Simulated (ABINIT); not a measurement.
# ErIn (Pm-3m) in ABINIT: single point with LDA-PZ

Aim: the single point of ErIn with LDA-PZ.

Everything below comes from runs of ABINIT 10.8.3 (patched build). Logs are shortened: lines on timing, memory, paths and dates and some standing lists are left out, and cuts for length are marked. The log counts tension as positive stress, the text compression.

### Step 1. Starting point

It takes space group Pm-3m (No. 221, cubic). The conventional cell has a = 3.745 Å, b = 3.745 Å, c = 3.745 Å, α = 90.00°, β = 90.00°, γ = 90.00°. Around Er (site symmetry m-3m) lie 8 In at 3.24 Å. Around In (site symmetry m-3m) lie 8 Er at 3.24 Å.

### Step 2. Single point, LDA-PZ, collinear spin, ferromagnetic start

Contents of run.abi:

```
pp_dirpath "./"
pseudos "Er.LDA_PW-JTH.xml, In.LDA_PW-JTH_sp.xml"

acell 7.0770243367 7.0770243367 7.0770243367
rprim
     1.0000000000     0.0000000000     0.0000000000
     0.0000000000     1.0000000000     0.0000000000
     0.0000000000     0.0000000000     1.0000000000
ntypat 2
znucl 68 49
natom 2
typat 1 2
xred
     0.0000000000     0.0000000000     0.0000000000
     0.5000000000     0.5000000000     0.5000000000

ecut 20.0
pawecutdg 40.0

kptopt 1
ngkpt 5 5 5
nshiftk 1
shiftk 0.0 0.0 0.0

ixc -1009

nband 21
occopt 3
tsmear 0.05 eV

nsppol 2
spinat
     0.0000000000     0.0000000000     3.0000000000
     0.0000000000     0.0000000000     0.0000000000

nstep 100
tolvrs 1.0e-9

iomode 3
prtwf 0
prtden 0
prteig 0
prtebands 0
enunit 2
```

Potentials or basis: JTH PAW LDA v2.0 sp.

On the command line:

```bash
$ abinit run.abi > log 2>&1
```

run.abo:

```text
.Version 10.8.3 of ABINIT
 Symmetries : space group Pm -3 m (#221); Bravais cP (primitive cubic)
================================================================================
 Values of the parameters that define the memory need of the present run
     intxc =       0    ionmov =       0      iscf =      17    lmnmax =      32
     lnmax =       8     mgfft =      30  mpssoang =       4    mqgrid =    3001
     natom =       2  nloc_mem =       2    nspden =       2   nspinor =       1
    nsppol =       2      nsym =      48    n1xccc =       1    ntypat =       2
    occopt =       3   xclevel =       1
       mpw =        1523          nfft =       27000          nkpt =          10
 PAW method is used; the additional fine FFT grid is defined by:
   mgfftf=        45    nfftf =     91125
================================================================================
================================================================================

--------------------------------------------------------------------------------
------------- Echo of variables that govern the present computation ------------
--------------------------------------------------------------------------------
 -outvars: echo values of preprocessed input variables --------
            acell      7.0770243367E+00  7.0770243367E+00  7.0770243367E+00 Bohr
              amu      1.67260000E+02  1.14820000E+02
             ecut      2.00000000E+01 Hartree
           enunit           2
              ixc       -1009
         kptrlatt        5    0    0      0    5    0      0    0    5
          kptrlen      3.53851217E+01
            natom           2
            nband          21
            ngfft          30      30      30
          ngfftdg          45      45      45
             nkpt          10
           nspden           2
           nsppol           2
            nstep         100
             nsym          48
           ntypat           2
           occopt           3
        pawecutdg      4.00000000E+01 Hartree
           prtden           0
        prtebands           0
           prteig           0
            prtwf           0
          spgroup         221
           spinat      0.0000000000E+00  0.0000000000E+00  3.0000000000E+00
                       0.0000000000E+00  0.0000000000E+00  0.0000000000E+00
           tolvrs      1.00000000E-09
           tsmear      1.83746611E-03 Hartree
            typat      1  2
           useylm           1
           xangst      0.0000000000E+00  0.0000000000E+00  0.0000000000E+00
                       1.8724999987E+00  1.8724999987E+00  1.8724999987E+00
            xcart      0.0000000000E+00  0.0000000000E+00  0.0000000000E+00
                       3.5385121684E+00  3.5385121684E+00  3.5385121684E+00
             xred      0.0000000000E+00  0.0000000000E+00  0.0000000000E+00
                       5.0000000000E-01  5.0000000000E-01  5.0000000000E-01
            znucl       68.00000   49.00000

================================================================================

 chkinp: Checking input parameters for consistency.

================================================================================
== DATASET  1 ==================================================================

--- !DatasetInfo
iteration_state: {dtset: 1, }
dimensions: {natom: 2, nkpt: 10, mband: 21, nsppol: 2, nspinor: 1, nspden: 2, mpw: 1523, }
cutoff_energies: {ecut:  20.0, pawecutdg:  40.0, }
electrons: {nelect:   2.50000000E+01, charge:   0.00000000E+00, occopt:   3.00000000E+00, tsmear:   1.83746611E-03, }
meta: {optdriver: 0, ionmov: 0, optcell: 0, iscf: 17, paral_kgb: 0, }
...

 Real(R)+Recip(G) space primitive vectors, cartesian coordinates (Bohr,Bohr^-1):
 R(1)=  7.0770243  0.0000000  0.0000000  G(1)=  0.1413023  0.0000000  0.0000000
 R(2)=  0.0000000  7.0770243  0.0000000  G(2)=  0.0000000  0.1413023  0.0000000
 R(3)=  0.0000000  0.0000000  7.0770243  G(3)=  0.0000000  0.0000000  0.1413023
 Unit cell volume ucvol=  3.5444762E+02 bohr^3
 Angles (23,13,12)=  9.00000000E+01  9.00000000E+01  9.00000000E+01 degrees

 Coarse grid specifications (used for wave-functions):

 getcut: wavevector=  0.0000  0.0000  0.0000  ngfft=  30  30  30
         ecut(hartree)=     20.000   => boxcut(ratio)=   2.10567

 Fine grid specifications (used for densities):

 getcut: wavevector=  0.0000  0.0000  0.0000  ngfft=  45  45  45
         ecut(hartree)=     40.000   => boxcut(ratio)=   2.18377

--- Pseudopotential description ------------------------------------------------
[... 114 lines left out ...]
    1 Er   2.51982     9.948094     9.857123     19.805217     0.090972
    2 In   2.90115     1.113011     1.117732      2.230743    -0.004721
 ------------------------------------------------------------------------------------------------------------
  Sum:                11.061106    10.974855     22.035961     0.086251
 Total magnetization (from the atomic spheres):                0.086251
 Total magnetization (exact up - dn):                          0.100637

================================================================================

 ----iterations are completed or convergence reached----

 Mean square residual over all n,k,spin=   31.271E-11; max=  73.039E-09
 reduced coordinates (array xred) for    2 atoms
       0.000000000000      0.000000000000      0.000000000000
       0.500000000000      0.500000000000      0.500000000000
 rms dE/dt=  0.0000E+00; max dE/dt=  0.0000E+00; dE/dt below (all hartree)
    1       0.000000000000      0.000000000000      0.000000000000
    2       0.000000000000      0.000000000000      0.000000000000

 cartesian coordinates (angstrom) at end:
    1      0.00000000000000     0.00000000000000     0.00000000000000
    2      1.87249999872345     1.87249999872345     1.87249999872345

 cartesian forces (hartree/bohr) at end:
    1     -0.00000000000000    -0.00000000000000    -0.00000000000000
    2     -0.00000000000000    -0.00000000000000    -0.00000000000000
 frms,max,avg= 0.0000000E+00 0.0000000E+00   0.000E+00  0.000E+00  0.000E+00 h/b

 cartesian forces (eV/Angstrom) at end:
    1     -0.00000000000000    -0.00000000000000    -0.00000000000000
    2     -0.00000000000000    -0.00000000000000    -0.00000000000000
 frms,max,avg= 0.0000000E+00 0.0000000E+00   0.000E+00  0.000E+00  0.000E+00 e/A
 length scales=  7.077024336700  7.077024336700  7.077024336700 bohr
              =  3.744999997447  3.744999997447  3.744999997447 angstroms
 Fermi (or HOMO) energy (hartree) =   0.07157   Average Vxc (hartree)=  -0.37838
 Magnetization (Bohr magneton)=  1.00638572E-01
 Total spin up =  1.25503193E+01   Total spin down =  1.24496807E+01
 Eigenvalues (hartree) for nkpt=  10  k points, SPIN UP:
 kpt#   1, nband= 21, wtk=  0.00800, kpt=  0.0000  0.0000  0.0000 (reduced coord)
  -1.70810   -0.76241   -0.76241   -0.76241   -0.22364    0.05628    0.05628    0.05628
   0.06002    0.06795    0.06795    0.06795    0.09039    0.09039    0.20471    0.20471
   0.20471    0.25652    0.25652    0.25652    0.30954
      occupation numbers for kpt#   1
   1.00000    1.00000    1.00000    1.00000    1.00000    0.99976    0.99976    0.99976
   0.99814    0.87725    0.87725    0.87725    0.00004    0.00004    0.00000    0.00000
   0.00000    0.00000    0.00000    0.00000    0.00000
 prteigrs : prtvol=0 or 1, do not print more k-points.

 Eigenvalues (hartree) for nkpt=  10  k points, SPIN DOWN:
 kpt#   1, nband= 21, wtk=  0.00800, kpt=  0.0000  0.0000  0.0000 (reduced coord)
  -1.70679   -0.76134   -0.76134   -0.76134   -0.22345    0.05776    0.05776    0.05776
   0.06763    0.06763    0.06763    0.07055    0.09163    0.09163    0.20541    0.20541
   0.20541    0.25651    0.25651    0.25651    0.31008
      occupation numbers for kpt#   1
   1.00000    1.00000    1.00000    1.00000    1.00000    0.99946    0.99946    0.99946
   0.89477    0.89477    0.89477    0.63514    0.00002    0.00002    0.00000    0.00000
   0.00000    0.00000    0.00000    0.00000    0.00000
 prteigrs : prtvol=0 or 1, do not print more k-points.

 Fermi (or HOMO) energy (eV) =   1.94746   Average Vxc (eV)= -10.29627
 Eigenvalues (   eV  ) for nkpt=  10  k points, SPIN UP:
 kpt#   1, nband= 21, wtk=  0.00800, kpt=  0.0000  0.0000  0.0000 (reduced coord)
 -46.47985  -20.74611  -20.74611  -20.74611   -6.08566    1.53139    1.53139    1.53139
   1.63333    1.84913    1.84913    1.84913    2.45959    2.45959    5.57034    5.57034
   5.57034    6.98016    6.98016    6.98016    8.42313
 prteigrs : prtvol=0 or 1, do not print more k-points.

 Eigenvalues (   eV  ) for nkpt=  10  k points, SPIN DOWN:
 kpt#   1, nband= 21, wtk=  0.00800, kpt=  0.0000  0.0000  0.0000 (reduced coord)
 -46.44399  -20.71711  -20.71711  -20.71711   -6.08040    1.57164    1.57164    1.57164
   1.84043    1.84043    1.84043    1.91974    2.49330    2.49330    5.58940    5.58940
   5.58940    6.97997    6.97997    6.97997    8.43777
 prteigrs : prtvol=0 or 1, do not print more k-points.

--- !EnergyTerms
iteration_state     : {dtset: 1, }
comment             : Components of total free energy in Hartree
kinetic             :  1.17495311532838E+01
hartree             :  6.13137088783395E+01
xc                  : -8.74957325266550E+00
Ewald energy        : -1.06304792370495E+02
psp_core            :  8.11758731063011E+00
local_psp           : -1.32006394960262E+02
PAW spherical_terms : -3.14145183071473E+01
internal            : -1.97294451548316E+02
'-kT*entropy'       : -6.74127950339392E-03
total_energy        : -1.97301192827820E+02
total_energy_eV     : -5.36883896483058E+03
...

--- !EnergyTermsDC
iteration_state     : {dtset: 1, }
comment             : '"Double-counting" decomposition of free energy'
band_energy         : -7.49014690286706E+00
Ewald energy        : -1.06304792370495E+02
psp_core            :  8.11758731063011E+00
xc_dc               : -6.21886343120732E+01
PAW spherical_terms : -2.94284617427942E+01
internal            : -1.97294448017600E+02
'-kT*entropy'       : -6.74127950339392E-03
total_energy_dc     : -1.97301189297103E+02
total_energy_dc_eV  : -5.36883886875488E+03
...

--- !EnergyTermsWithPAWCore
iteration_state     : {dtset: 1, }
comment             : 'Components of total free energy, including PAW core contributions'
Total energy        : -1.89548108768669E+04
Total energy DC     : -1.89548108733362E+04
Total energy (eV)   : -5.15786679989948E+05
Total energy DC (eV): -5.15786679893872E+05
...

 Cartesian components of stress tensor (hartree/bohr^3)
  sigma(1 1)=  8.94254968E-05  sigma(3 2)=  0.00000000E+00
  sigma(2 2)=  8.94254968E-05  sigma(3 1)=  0.00000000E+00
  sigma(3 3)=  8.94254968E-05  sigma(2 1)=  0.00000000E+00

-Cartesian components of stress tensor (GPa)         [Pressure= -2.6310E+00 GPa]
- sigma(1 1)=  2.63098895E+00  sigma(3 2)=  0.00000000E+00
- sigma(2 2)=  2.63098895E+00  sigma(3 1)=  0.00000000E+00
- sigma(3 3)=  2.63098895E+00  sigma(2 1)=  0.00000000E+00

== END DATASET(S) ==============================================================
================================================================================

 -outvars: echo values of variables after computation  --------
            acell      7.0770243367E+00  7.0770243367E+00  7.0770243367E+00 Bohr
           etotal     -1.9730118930E+02
            fcart     -0.0000000000E+00 -0.0000000000E+00 -0.0000000000E+00
                      -0.0000000000E+00 -0.0000000000E+00 -0.0000000000E+00
           strten      8.9425496764E-05  8.9425496764E-05  8.9425496764E-05
                       0.0000000000E+00  0.0000000000E+00  0.0000000000E+00
           xangst      0.0000000000E+00  0.0000000000E+00  0.0000000000E+00
                       1.8724999987E+00  1.8724999987E+00  1.8724999987E+00
             xred      0.0000000000E+00  0.0000000000E+00  0.0000000000E+00
                       5.0000000000E-01  5.0000000000E-01  5.0000000000E-01
 Calculation completed.
```

It took 43 s on 1 thread of Intel Xeon 6975P-C (Granite Rapids), shared host; peak memory 0.14 GiB.

What came out:

```yaml
Free_energy: -5368.8389 eV
Pressure: -2.6 GPa
Band_gap_on_the_k_mesh: none (metal or under the smearing width)
Net_moment: 0.10 μB per cell
Site_moments: Er +0.09; In -0.00 μB
Valence_electrons_inside_the_program's_atomic_spheres: Er 19.81; In 2.23
```

Caveat: the magnetic or orbital state may not be the lowest; spin-orbit coupling is left out, which moves the levels of the heavy elements; this set keeps more shells in the core, which shifts pressures and gaps; without U or exact exchange the f levels are misplaced, which can shift volumes.
